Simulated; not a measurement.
# TaF3: response under several functionals, part 3 of 3

Aim: for TaF3, repeat the response with other functionals.

DFT PBE, scalar-relativistic, plane waves, PAW. Steps at another level of theory say so in their titles or inputs.

### Step 7. Elastic constants with PBEsol

input.yaml

```yaml
crystal:
  lattice:
    - [4.0808663581, 0.0, 0.0]
    - [0.0, 4.0808663581, 0.0]
    - [0.0, 0.0, 4.0808663581]
  atoms:
    - { symbol: Ta, position: [0.0, 0.0, 0.0] }
    - { symbol: F, position: [0.5, 0.0, 0.0] }
    - { symbol: F, position: [0.0, 0.5, 0.0] }
    - { symbol: F, position: [0.0, 0.0, 0.5] }
basis:
  ecutwfc: 420
kpoints:
  mp_grid: { grid: [10, 10, 10] }
hamiltonian:
  xc: pbesol
scf:
  occupations: { method: fermi_dirac, width: 0.15 }
output:
  forces: true
  stress: true
  eigenvalues: true
elastic:
  mode: relaxed_ion
  amplitude: 0.005
```

The program printed (excerpt; [...] marks lines left out):

```text
Warning: RAYON_NUM_THREADS=1 ignored (pool sized by the plan → 1); use --threads N
band count auto-derived: 23 (N_el = 34.0; filled up to band 17; 21 by the electrons, moments and atoms)
[...]
Pseudopotentials: kind: paw
Pseudopotential: Ta, paw, valence charge 13, recommended cutoff 420 eV (normal), Ta.paw
Pseudopotential: F, paw, valence charge 7, recommended cutoff 420 eV (normal), F.paw
Functional definition: PBEsol
[...]
Crystal: 4 atoms, lattice volume = 67.961 Å³
[...]
         δ    σ_23 (GPa)             F (eV)   n_scf  n_hpsi   n_pw
    -1.000e-2       0.0660      -12209.0319853      10   94209   1357   relax 0 steps, max|allowed force component| 1.90e-29 eV/Å
    -5.000e-3       0.0333      -12209.0318597       6   82855   1357   relax 0 steps, max|allowed force component| 4.83e-29 eV/Å
     5.000e-3      -0.0333      -12209.0318597       6   81433   1357   relax 0 steps, max|allowed force component| 4.84e-29 eV/Å
     1.000e-2      -0.0660      -12209.0319853       9   84621   1357   relax 0 steps, max|allowed force component| 1.98e-29 eV/Å
```

Run time: 2 min. Hardware: 1 thread of an Arm CPU, shared host; peak memory 0.51 GiB.

### Step 8. Relaxing with LDA

Edit input.yaml of step 7 so:

```diff
@@ -2,5 +2,5 @@
   lattice:
-    - [4.0808663581, 0.0, 0.0]
-    - [0.0, 4.0808663581, 0.0]
-    - [0.0, 0.0, 4.0808663581]
+    - [4.1300256714, 0.0, 0.0]
+    - [0.0, 4.1300256714, 0.0]
+    - [0.0, 0.0, 4.1300256714]
   atoms:
@@ -15,3 +15,3 @@
 hamiltonian:
-  xc: pbesol
+  xc: lda
 scf:
@@ -22,4 +22,6 @@
   eigenvalues: true
-elastic:
-  mode: relaxed_ion
-  amplitude: 0.005
+relax:
+  adjacent_minimum: "off"
+  f_tol: 0.001
+  max_steps: 60
+  cell: { stress_tol: 0.01 }
```

The program printed:

```text
Warning: RAYON_NUM_THREADS=1 ignored (pool sized by the plan → 1); use --threads N
band count auto-derived: 22 (N_el = 34.0; filled up to band 17; 21 by the electrons, moments and atoms)
Engine: dft, aarch64-unknown-linux-gnu
Pseudopotentials: kind: paw
Pseudopotential: Ta, paw, valence charge 13, recommended cutoff 420 eV (normal), Ta.paw
Pseudopotential: F, paw, valence charge 7, recommended cutoff 420 eV (normal), F.paw
Functional definition: SPW92
  exchange = slater_x
  correlation = pw_c
Crystal: 4 atoms, lattice volume = 70.446 Å³
Basis set: ecut = 420 eV, 1357 PW (Γ)
Bands: 22, of which v1, the nominal top of the filled ones, is band 17 counted from 1 (16 counted from 0)
Symmetry: 48 space group operations
Space group: Pm-3m (ITA 221), of the structure as read, at distance tolerance 4.1e-5 Å
k-points: 56 of 1000
Non-local potential: Ta, projectors of the file, l = 0: 3, l = 1: 2, l = 2: 2, l = 3: 1
Non-local potential: F, projectors of the file, l = 0: 2, l = 1: 2, l = 2: 1
PAW form: soft (Blöchl's): semilocal exchange-correlation on the pseudo side does not see the compensation charge
PAW frozen core: Ta, regenerated for the run's functional, and the local potential with it (the file was generated under x = pbe(κ = 0.804, μ = 0.2195149727645171), c = pbe(β = 0.06672455060314922))
PAW frozen core: F, regenerated for the run's functional, and the local potential with it (the file was generated under x = pbe(κ = 0.804, μ = 0.2195149727645171), c = pbe(β = 0.06672455060314922))
PAW one-centre angular grid: Ta, 590 points (default); XC on 64 Gauss nodes
PAW one-centre angular grid: F, 110 points (default); XC on 64 Gauss nodes
Initial density: superposition of atomic densities (neutral atoms: chi_scale 0, normalization atom), corrected by the library's trained network
Initial wavefunctions: pseudopotential atomic-orbital guess
Functional: x = slater, c = lda
SCF iter   1: F=—  HF=-12065.141630 eV  |F-HF|=—  |Δ(HF+E_count)|=         —  Δρ=2.00e-2  dr2=2.10e-1  ethr=1.77e-3  ⟨swp⟩=5.0  Hψ=5679  notcnv=0
preconditioner: auto → LDOS  [metal: Δε(μ)=0.032 eV  Ē_g=14.095 eV  σ=0.150 eV  W_gap=0.05  n_scr=18 (ndim 8)  ℏωp=22.6 eV  f_vac=0.301  D(μ)=3.19/eV (n_scr^D=26)  β→1.0]
SCF iter   2: F=—  HF=-12065.100229 eV  |F-HF|=—  |Δ(HF+E_count)|=   4.14e-2  Δρ=1.14e-2  dr2=4.07e-2  ethr=6.19e-4  ⟨swp⟩=2.0  Hψ=2661  notcnv=0
SCF iter   3: F=—  HF=-12065.087772 eV  |F-HF|=—  |Δ(HF+E_count)|=   1.25e-2  Δρ=3.31e-3  dr2=7.64e-3  ethr=1.20e-4  ⟨swp⟩=2.0  Hψ=2184  notcnv=0
SCF iter   4: F=—  HF=-12065.085812 eV  |F-HF|=—  |Δ(HF+E_count)|=   1.96e-3  Δρ=7.84e-4  dr2=6.61e-4  ethr=2.25e-5  ⟨swp⟩=2.3  Hψ=1803  notcnv=0
SCF iter   5: F=—  HF=-12065.085600 eV  |F-HF|=—  |Δ(HF+E_count)|=   2.12e-4  Δρ=1.32e-4  dr2=1.13e-5  ethr=1.95e-6  ⟨swp⟩=2.3  Hψ=1982  notcnv=0
SCF iter   6: F=—  HF=-12065.085594 eV  |F-HF|=—  |Δ(HF+E_count)|=   5.49e-6  Δρ=1.43e-5  dr2=1.50e-7  ethr=3.34e-8  ⟨swp⟩=2.2  Hψ=1828  notcnv=0
SCF iter   7: F=-12065.085594 eV  HF=-12065.085594 eV  |F-HF|=3.67e-10  |Δ(HF+E_count)|=   1.79e-8  Δρ=1.17e-6  dr2=4.83e-10  ethr=2.94e-10  ⟨swp⟩=5.0  Hψ=5074  notcnv=0
SCF 1 converged in 7 iterations: F = -12065.085594 eV  dr2 = 4.83e-10
relax step   1: F+E_penalty+E_count = -12065.08559430 eV  Δ(F+E_penalty+E_count) = +0.000e0 eV  max|allowed force component| = 1.172e-29 eV/Å  Δτ_max = 0.0000 Å  P = -7.345 GPa  Ω = 70.446 Å³  (7 SCF iters, dr2 threshold 1.00e-7 eV, accepted)
Crystal: 4 atoms, lattice volume = 66.084 Å³
Basis set: ecut = 420 eV, 1309 PW (Γ)
Initial density: handed on by an earlier stage of this run
Initial wavefunctions: those handed on with the density
iter 1 solved again at ethr=1.64e-4 eV; its pass at ethr=3.10e-3 eV (dr2=5.59e-2 eV) is discarded
SCF iter   1: F=—  HF=-12065.235677 eV  |F-HF|=—  |Δ(HF+E_count)|=         —  Δρ=6.48e-3  dr2=5.59e-2  ethr=1.64e-4  ⟨swp⟩=1.0  Hψ=7278  notcnv=0
preconditioner: auto → LDOS  [metal: Δε(μ)=0.037 eV  Ē_g=10.517 eV  σ=0.150 eV  W_gap=0.06  n_scr=18 (ndim 8)  ℏωp=20.4 eV  f_vac=0.274  D(μ)=2.94/eV (n_scr^D=26)  β→1.0]
SCF iter   2: F=—  HF=-12065.217404 eV  |F-HF|=—  |Δ(HF+E_count)|=   1.83e-2  Δρ=4.36e-3  dr2=1.29e-2  ethr=1.64e-4  ⟨swp⟩=2.4  Hψ=2009  notcnv=0
SCF iter   3: F=—  HF=-12065.214712 eV  |F-HF|=—  |Δ(HF+E_count)|=   2.69e-3  Δρ=2.23e-3  dr2=1.98e-3  ethr=3.79e-5  ⟨swp⟩=2.1  Hψ=1814  notcnv=0
SCF iter   4: F=—  HF=-12065.213961 eV  |F-HF|=—  |Δ(HF+E_count)|=   7.51e-4  Δρ=5.68e-4  dr2=1.18e-4  ethr=5.82e-6  ⟨swp⟩=2.0  Hψ=2213  notcnv=0
SCF iter   5: F=—  HF=-12065.213947 eV  |F-HF|=—  |Δ(HF+E_count)|=   1.45e-5  Δρ=4.71e-5  dr2=1.51e-6  ethr=3.47e-7  ⟨swp⟩=2.0  Hψ=1775  notcnv=0
SCF iter   6: F=-12065.213948 eV  HF=-12065.213948 eV  |F-HF|=1.69e-10  |Δ(HF+E_count)|=   8.79e-7  Δρ=8.68e-6  dr2=4.32e-8  ethr=1.18e-9  ⟨swp⟩=6.4  Hψ=5479  notcnv=0
SCF 2 converged in 6 iterations: F = -12065.213948 eV  dr2 = 4.32e-8
relax step   2: F+E_penalty+E_count = -12065.21394774 eV  Δ(F+E_penalty+E_count) = -1.284e-1 eV  max|allowed force component| = 1.941e-29 eV/Å  Δτ_max = 0.0000 Å  P = -0.204 GPa  Ω = 66.084 Å³  energy of the carried Pulay correction = +2.041e-2 eV  (6 SCF iters, dr2 threshold 4.00e-7 eV, accepted)
Crystal: 4 atoms, lattice volume = 65.967 Å³
iter 1 solved again at ethr=1.44e-7 eV; its pass at ethr=3.10e-3 eV (dr2=4.90e-5 eV) is discarded
SCF iter   1: F=—  HF=-12065.214596 eV  |F-HF|=—  |Δ(HF+E_count)|=         —  Δρ=1.83e-4  dr2=4.54e-5  ethr=1.44e-7  ⟨swp⟩=2.0  Hψ=5907  notcnv=0
preconditioner: auto → LDOS  [metal: Δε(μ)=0.039 eV  Ē_g=10.645 eV  σ=0.150 eV  W_gap=0.06  n_scr=18 (ndim 8)  ℏωp=20.4 eV  f_vac=0.281  D(μ)=2.99/eV (n_scr^D=26)  β→1.0]
SCF iter   2: F=—  HF=-12065.214582 eV  |F-HF|=—  |Δ(HF+E_count)|=   1.46e-5  Δρ=1.19e-4  dr2=9.86e-6  ethr=1.34e-7  ⟨swp⟩=2.4  Hψ=2060  notcnv=0
SCF iter   3: F=—  HF=-12065.214580 eV  |F-HF|=—  |Δ(HF+E_count)|=   2.01e-6  Δρ=6.09e-5  dr2=1.63e-6  ethr=2.90e-8  ⟨swp⟩=2.3  Hψ=1896  notcnv=0
SCF iter   4: F=-12065.214579 eV  HF=-12065.214579 eV  |F-HF|=6.58e-8  |Δ(HF+E_count)|=   6.37e-7  Δρ=1.52e-5  dr2=8.45e-8  ethr=3.06e-10  ⟨swp⟩=3.0  Hψ=5545  notcnv=0
SCF 3 converged in 4 iterations: F = -12065.214579 eV  dr2 = 8.45e-8
relax step   3: F+E_penalty+E_count = -12065.21457891 eV  Δ(F+E_penalty+E_count) = -6.312e-4 eV  max|allowed force component| = 1.973e-29 eV/Å  Δτ_max = 0.0000 Å  P = +0.020 GPa  Ω = 65.967 Å³  energy of the carried Pulay correction = +2.097e-2 eV  (4 SCF iters, dr2 threshold 1.04e-7 eV, accepted)
[... 9 lines left out ...]
relax step   4: F+E_penalty+E_count = -12065.21452829 eV  Δ(F+E_penalty+E_count) = +5.062e-5 eV  max|allowed force component| = 6.044e-30 eV/Å  Δτ_max = 0.0000 Å  P = -0.000 GPa  Ω = 65.978 Å³  energy of the carried Pulay correction = +2.092e-2 eV  (5 SCF iters, dr2 threshold 1.05e-9 eV, accepted)
[... 10 lines left out ...]
relax step   5: F+E_penalty+E_count = -12065.20042152 eV  Δ(F+E_penalty+E_count) = +1.411e-2 eV  max|allowed force component| = 5.797e-30 eV/Å  Δτ_max = 0.0000 Å  P = -0.453 GPa  Ω = 65.978 Å³  stress off target by 4.53e-1 GPa  SCF on the basis re-selected at this cell (its energy is not comparable with the rows above)  (7 SCF iters)
[... 9 lines left out ...]
relax step   6: F+E_penalty+E_count = -12065.20177737 eV  Δ(F+E_penalty+E_count) = -1.356e-3 eV  max|allowed force component| = 4.803e-30 eV/Å  Δτ_max = 0.0000 Å  P = -0.025 GPa  Ω = 65.759 Å³  energy of the carried Pulay correction = +1.028e-3 eV  (4 SCF iters, dr2 threshold 4.00e-7 eV, accepted)
[... 8 lines left out ...]
relax step   7: F+E_penalty+E_count = -12065.20183721 eV  Δ(F+E_penalty+E_count) = -5.984e-5 eV  max|allowed force component| = 1.486e-29 eV/Å  Δτ_max = 0.0000 Å  P = -0.001 GPa  Ω = 65.746 Å³  energy of the carried Pulay correction = +1.087e-3 eV  (4 SCF iters, dr2 threshold 1.52e-9 eV, accepted)
[... 9 lines left out ...]
relax step   8: F+E_penalty+E_count = -12065.20060761 eV  Δ(F+E_penalty+E_count) = +1.230e-3 eV  max|allowed force component| = 1.624e-29 eV/Å  Δτ_max = 0.0000 Å  P = -0.020 GPa  Ω = 65.746 Å³  stress off target by 1.96e-2 GPa  SCF on the basis re-selected at this cell (its energy is not comparable with the rows above)  (6 SCF iters)
[... 9 lines left out ...]
relax step   9: F+E_penalty+E_count = -12065.20065669 eV  Δ(F+E_penalty+E_count) = -4.908e-5 eV  max|allowed force component| = 1.824e-29 eV/Å  Δτ_max = 0.0000 Å  P = +0.000 GPa  Ω = 65.736 Å³  energy of the carried Pulay correction = +4.846e-5 eV  (4 SCF iters, dr2 threshold 9.56e-10 eV, accepted)
iter 1 solved again at ethr=2.76e-9 eV; its pass at ethr=3.10e-3 eV (dr2=9.37e-7 eV) is discarded
SCF iter   1: F=—  HF=-12065.200656 eV  |F-HF|=—  |Δ(HF+E_count)|=         —  Δρ=1.06e-6  dr2=4.26e-10  ethr=2.76e-9  ⟨swp⟩=4.0  Hψ=9673  notcnv=0
preconditioner: auto → LDOS  [metal: Δε(μ)=0.039 eV  Ē_g=14.958 eV  σ=0.150 eV  W_gap=0.07  n_scr=18 (ndim 8)  ℏωp=23.4 eV  f_vac=0.287  D(μ)=2.97/eV (n_scr^D=26)  β→1.0]
SCF iter   2: F=—  HF=-12065.200657 eV  |F-HF|=—  |Δ(HF+E_count)|=   2.11e-7  Δρ=4.85e-7  dr2=8.61e-11  ethr=1.25e-12  ⟨swp⟩=2.8  Hψ=2423  notcnv=0
SCF iter   3: F=—  HF=-12065.200657 eV  |F-HF|=—  |Δ(HF+E_count)|=  2.18e-11  Δρ=2.00e-7  dr2=2.06e-11  ethr=1.00e-12  ⟨swp⟩=2.1  Hψ=1937  notcnv=0
SCF iter   4: F=—  HF=-12065.200657 eV  |F-HF|=—  |Δ(HF+E_count)|=    0.00e0  Δρ=6.86e-8  dr2=2.54e-12  ethr=1.00e-12  ⟨swp⟩=1.0  Hψ=1232  notcnv=0
SCF iter   5: F=-12065.200657 eV  HF=-12065.200657 eV  |F-HF|=1.82e-12  |Δ(HF+E_count)|=  5.46e-12  Δρ=1.75e-8  dr2=1.34e-13  ethr=1.00e-12  ⟨swp⟩=4.9  Hψ=4478  notcnv=0
SCF 10 converged in 5 iterations: F = -12065.200657 eV  dr2 = 1.34e-13
relax step  10: F+E_penalty+E_count = -12065.20065669 eV  Δ(F+E_penalty+E_count) = -2.638e-10 eV  max|allowed force component| = 6.433e-29 eV/Å  Δτ_max = 0.0000 Å  P = -0.000 GPa  Ω = 65.736 Å³  stress off target by 1.60e-4 GPa  SCF on the basis re-selected at this cell (its energy is not comparable with the rows above)  (5 SCF iters)
basis re-selected at this cell: Δ(F+E_penalty+E_count) = -2.638e-10 eV, ΔP = -0.000 GPa vs the last step (what re-selecting the basis moved, of the pressure what is left beyond the Pulay correction that the steps carried, after the strain that the cell walked since its last selection, with what the two solves' SCF thresholds leave and, on support functions, any second-order correction that the steps lacked; it is no measure of the basis error at this ecutwfc). This SCF's stress stands 1.60e-4 GPa from its target on what of the cell is left free (relax.cell.stress_tol is 1.00e-2 GPa) and its largest allowed force component is 6.43e-29 eV/Å (relax.f_tol is 1.00e-3 eV/Å): within both
SCF converged after 5 iterations
Free energy (F): -12065.200657 eV
Harris-Foulkes:  -12065.200657 eV  (|F-HF|=1.82e-12)
Internal energy: -12064.981189 eV  (E = F + TS)
E sigma→0 (E₀):  -12065.090923 eV
Entropy (-TS):   -0.219467 eV (-54.867 meV/atom)
Fermi energy:    8.124047 eV
--- Per-component energies (eV) ---
  E_band       = -417.519570
  E_kinetic    = 984.543437
  E_local      = -3451.700345  (includes V_loc(G=0)·N_el)
  E_nonlocal   = 248.131180
  E_hartree    = 1312.422809
  E_xc         = -448.102912
  E_vxc        = -503.381974  (∫ρ·V_xc dr)
  E_paw        = -8712.431571  (= ΣΔE_a)
  E_vpaw       = -319.963767  (= ΣTr[D̂ρ^β])
  E_aug_tail   = 0.006283  (compensation charges beyond the density's cutoff)
  E_ewald      = -1998.448728
  E_core_change = 0.598658  (= ΣΔE_core)
  E_smearing   = -0.219467  (= −TS)
  E_closure    = 0.000000  (closes the sum)
  Σ components = -12065.200657   (vs F -12065.200657, Δ=0.00e0)
--- Forces (eV/Å), atoms counted from 1 ---
  atom   1  Ta     0.00000000    -0.00000000     0.00000000
  atom   2  F      0.00000000     0.00000000    -0.00000000
  atom   3  F     -0.00000000     0.00000000     0.00000000
  atom   4  F     -0.00000000    -0.00000000    -0.00000000
  max |Σ_I F_I| component: 7.93e-29 eV/Å
--- Stress (GPa, compression-positive) ---
       -0.000160       0.000000      -0.000000
        0.000000      -0.000160      -0.000000
       -0.000000      -0.000000      -0.000160
  P = ⅓ Tr σ = -0.0002 GPa (-0.002 kbar)
--- Band table (eV; the first three rows and the last of 56) ---
  k-point 0: bands = ["-61.9884", "-28.6814", "-28.6814", "-28.6814", "-19.5620", "-19.2551", "-19.2551", "-1.3782", "-1.3782", "-1.3782", "-0.3034", "-0.3034", "-0.3034", "-0.2586", "-0.2586", "-0.2586", "7.1014", "7.1014", "7.1014", "7.7807", "10.2138", "10.2138"]
  k-point 1: bands = ["-61.9883", "-28.7029", "-28.6810", "-28.6810", "-19.5341", "-19.2546", "-19.2041", "-1.5593", "-1.3708", "-1.3708", "-0.4249", "-0.3461", "-0.3461", "-0.2768", "-0.2768", "-0.2696", "7.1081", "7.2304", "7.2304", "7.9280", "10.2234", "10.4651"]
  k-point 2: bands = ["-61.9881", "-28.7582", "-28.6801", "-28.6801", "-19.4914", "-19.2533", "-19.0369", "-2.0975", "-1.3475", "-1.3475", "-0.6245", "-0.4997", "-0.4997", "-0.2989", "-0.2800", "-0.2800", "7.1257", "7.5677", "7.5677", "8.3161", "10.2482", "11.0331"]
  k-point 55: bands = ["-61.9860", "-28.8887", "-28.8887", "-28.8887", "-18.4882", "-18.4882", "-18.4882", "-3.6546", "-3.4567", "-3.4567", "-2.1109", "-2.1109", "-2.1109", "0.3151", "0.3151", "0.3151", "9.6431", "9.6431", "9.6431", "12.1439", "14.5141", "14.5141"]
--- Relaxed structure (7 steps of the walk, 7 accepted, 3 SCFs on fresh bases) ---
  F+E_penalty+E_count = -12065.20065669 eV   max|allowed force component| = 6.433e-29 eV/Å   (the final SCF, on the basis selected at the relaxed cell)
  cell:  # Å, volume = 65.7361 Å³
    - [4.035846002360204, -7.743843318057012e-34, -2.5679065925163143e-34]
    - [-7.743843318057012e-34, 4.035846002360204, -1.2839532962581572e-34]
    - [-2.5679065925163143e-34, -1.2839532962581572e-34, 4.035846002360204]
  atoms:
    - { symbol: Ta, position: [-6.6791192827019685e-37, -1.7077293623428133e-38, 1.821577986142623e-37] }
    - { symbol: F, position: [0.49999999999999994, -3.9847018458055706e-38, -6.071926620416758e-38] }
    - { symbol: F, position: [-4.250348634379611e-37, 0.49999999999999994, -6.071926620416491e-38] }
    - { symbol: F, position: [3.0359633102294403e-37, 2.030300463806943e-37, 0.49999999999999994] }
```

It took 45 s on 1 thread of an Arm CPU, shared host; peak memory 0.36 GiB.

Relaxation path:

```csv
step,E - E(step 1) (eV/cell),largest force component (eV/Å),pressure (GPa),volume (Å³)
1,0.0000,0.0000,-7.34,70.45
2,-0.1284,0.0000,-0.20,66.08
3,-0.1290,0.0000,0.02,65.97
4,-0.1289,0.0000,0.00,65.98
5,-0.1148,0.0000,-0.45,65.98
6,-0.1162,0.0000,-0.02,65.76
7,-0.1162,0.0000,0.00,65.75
8,-0.1150,0.0000,-0.02,65.75
9,-0.1151,0.0000,0.00,65.74
10,-0.1151,0.0000,0.00,65.74
```

Step 1 is the start. Steps 5, 8, 10 each repeat the geometry before them on a plane-wave basis chosen anew, so the energy can jump there without any move.

|  | before | after | change |
| --- | --- | --- | --- |
| a (Å) | 4.130 | 4.036 | -2.3 % |
| b (Å) | 4.130 | 4.036 | -2.3 % |
| c (Å) | 4.130 | 4.036 | -2.3 % |
| volume (Å³/atom) | 17.61 | 16.43 | -6.7 % |
| shortest distance (Å) | 2.065 | 2.018 | -2.3 % |
| space group (0.01 Å) | Pm-3m | Pm-3m | same |

Forces and stress were held to the start's 48 operations: a distortion of lower symmetry was not tested.

### Step 9. Phonons at Γ with LDA

input.yaml

```yaml
crystal:
  lattice:
    - [4.0358460024, 0.0, 0.0]
    - [0.0, 4.0358460024, 0.0]
    - [0.0, 0.0, 4.0358460024]
  atoms:
    - { symbol: Ta, position: [0.0, 0.0, 0.0] }
    - { symbol: F, position: [0.5, 0.0, 0.0] }
    - { symbol: F, position: [0.0, 0.5, 0.0] }
    - { symbol: F, position: [0.0, 0.0, 0.5] }
basis:
  ecutwfc: 420
kpoints:
  mp_grid: { grid: [10, 10, 10] }
hamiltonian:
  xc: lda
scf:
  occupations: { method: fermi_dirac, width: 0.15 }
output:
  eigenvalues: true
phonons:
  method: dfpt
  eigenvectors: true
```

The program printed (excerpt; [...] marks lines left out):

```text
Warning: RAYON_NUM_THREADS=1 ignored (pool sized by the plan → 1); use --threads N
band count auto-derived: 22 (N_el = 34.0; filled up to band 17; 21 by the electrons, moments and atoms)
zone centre: on kpoints.mp_grid the ground state, and the responses unless they are solved on pairs of k-points, stand on 216 of the mesh's 1000 k-points, reduced under 8 symmetry operations, with k and −k counted as one. Each operation leaves every solved displacement unchanged or reverses it
[...]
  k mesh reduced under 8 symmetry operations, with k and −k counted as one. Each operation leaves every solved displacement unchanged or reverses it
  ASR residual: 1.308e-4 → 0.000e0 eV/Å²; symmetrization residual: 1.470e-7 eV/Å²
  ASR residual per site (eV/Å²): 1.31e-4 4.84e-5 4.84e-5 4.84e-5
  Γ frequencies (cm⁻¹): 0.00 0.00 0.00 228.18 228.18 228.18 258.42 258.42 258.42 573.65 573.65 573.65
  non-analytic LO–TO correction: not included (Born effective charges unavailable; polar crystals: no LO–TO splitting at Γ)
```

Run time: 2 min. Hardware: 1 thread of an Arm CPU, shared host; peak memory 1 GiB.

The optical modes at Γ, the three translations left out (i: imaginary):

```
cm⁻¹   meV  modes
 228  28.3      3
 258  32.0      3
 574  71.1      3
```

### Step 10. Elastic constants with LDA

Edit input.yaml of step 9 so:

```diff
@@ -19,5 +19,7 @@
 output:
+  forces: true
+  stress: true
   eigenvalues: true
-phonons:
-  method: dfpt
-  eigenvectors: true
+elastic:
+  mode: relaxed_ion
+  amplitude: 0.005
```

The program printed (excerpt; [...] marks lines left out):

```text
Warning: RAYON_NUM_THREADS=1 ignored (pool sized by the plan → 1); use --threads N
band count auto-derived: 23 (N_el = 34.0; filled up to band 17; 21 by the electrons, moments and atoms)
[...]
Pseudopotentials: kind: paw
Pseudopotential: Ta, paw, valence charge 13, recommended cutoff 420 eV (normal), Ta.paw
Pseudopotential: F, paw, valence charge 7, recommended cutoff 420 eV (normal), F.paw
Functional definition: SPW92
[...]
Crystal: 4 atoms, lattice volume = 65.736 Å³
[...]
         δ    σ_23 (GPa)             F (eV)   n_scf  n_hpsi   n_pw
    -1.000e-2       0.1110      -12065.2010177       9   83173   1328   relax 0 steps, max|allowed force component| 7.04e-29 eV/Å
    -5.000e-3       0.0554      -12065.2007800       6   76337   1328   relax 0 steps, max|allowed force component| 4.92e-29 eV/Å
     5.000e-3      -0.0554      -12065.2007800       6   75637   1328   relax 0 steps, max|allowed force component| 4.97e-29 eV/Å
     1.000e-2      -0.1110      -12065.2010177       8   75640   1328   relax 0 steps, max|allowed force component| 1.78e-28 eV/Å
```

Run time: 1.9 min. Hardware: 1 thread of an Arm CPU, shared host; peak memory 0.49 GiB.

### Step 11. The functionals side by side

Each at its own equilibrium cell; times are from a shared host.

|  | PBE | r2SCAN | PBEsol | LDA |
| --- | --- | --- | --- | --- |
| volume (Å³/atom) | 17.61 | 17.17 | 16.99 | 16.43 |
| gap on the mesh (eV) | 0.00 | 0.00 | 0.00 | 0.00 |
| mode 1 (cm⁻¹) | – | 225 | 224 | 228 |
| mode 4 (cm⁻¹) | – | 256 | 256 | 258 |
| mode 7 (cm⁻¹) | – | 541 | 541 | 574 |
| C11 (GPa) | – | 277 | 284 | 314 |
| C12 (GPa) | – | 30 | 28 | 30 |
| C44 (GPa) | – | -8 | -7 | -11 |
| B, Voigt (GPa) | – | 112 | 113 | 124 |
| CPU time, phonons and elastic run | – | 16 min | 4.1 min | 3.9 min |

### Step 12. What came out

The summary covers parts 1 to 3.

```
                           quantity             value
        optical modes at Γ (r2SCAN)   225 to 541 cm⁻¹
C11, C12, C44 (relaxed-ion, r2SCAN)   277, 30, -8 GPa
        optical modes at Γ (PBEsol)   224 to 541 cm⁻¹
C11, C12, C44 (relaxed-ion, PBEsol)   284, 28, -7 GPa
           optical modes at Γ (LDA)   228 to 574 cm⁻¹
   C11, C12, C44 (relaxed-ion, LDA)  314, 30, -11 GPa
                       volume (PBE)     17.61 Å³/atom
                    volume (r2SCAN)     17.17 Å³/atom
                    volume (PBEsol)     16.99 Å³/atom
                       volume (LDA)     16.43 Å³/atom
```

In words: All optical modes at Γ (r2SCAN) are real, so no distortion that keeps the cell lowers the energy to second order; that says nothing of other wave vectors. A negative eigenvalue (-8.1 GPa) of the relaxed-ion tensor (r2SCAN) marks a strain that the crystal does not resist. A negative eigenvalue (-6.7 GPa) of the relaxed-ion tensor (PBEsol) marks a strain that the crystal does not resist. The relaxed-ion tensor (LDA) has an eigenvalue of -11.1 GPa, so some strain lowers the energy: the cell is mechanically unstable. The volumes rise in the order LDA, PBEsol, r2SCAN, PBE, over 7.2 %. The bulk modulus runs from 112 GPa (r2SCAN) to 124 GPa (LDA); the smaller cell is the stiffer one. Spin-orbit coupling is left out for Ta. For a metal these values are sensitive to the k mesh.

Hardware for the timed runs behind this: one thread of Arm Neoverse V1 (where recorded). Some machines were shared, and the program was a development build.
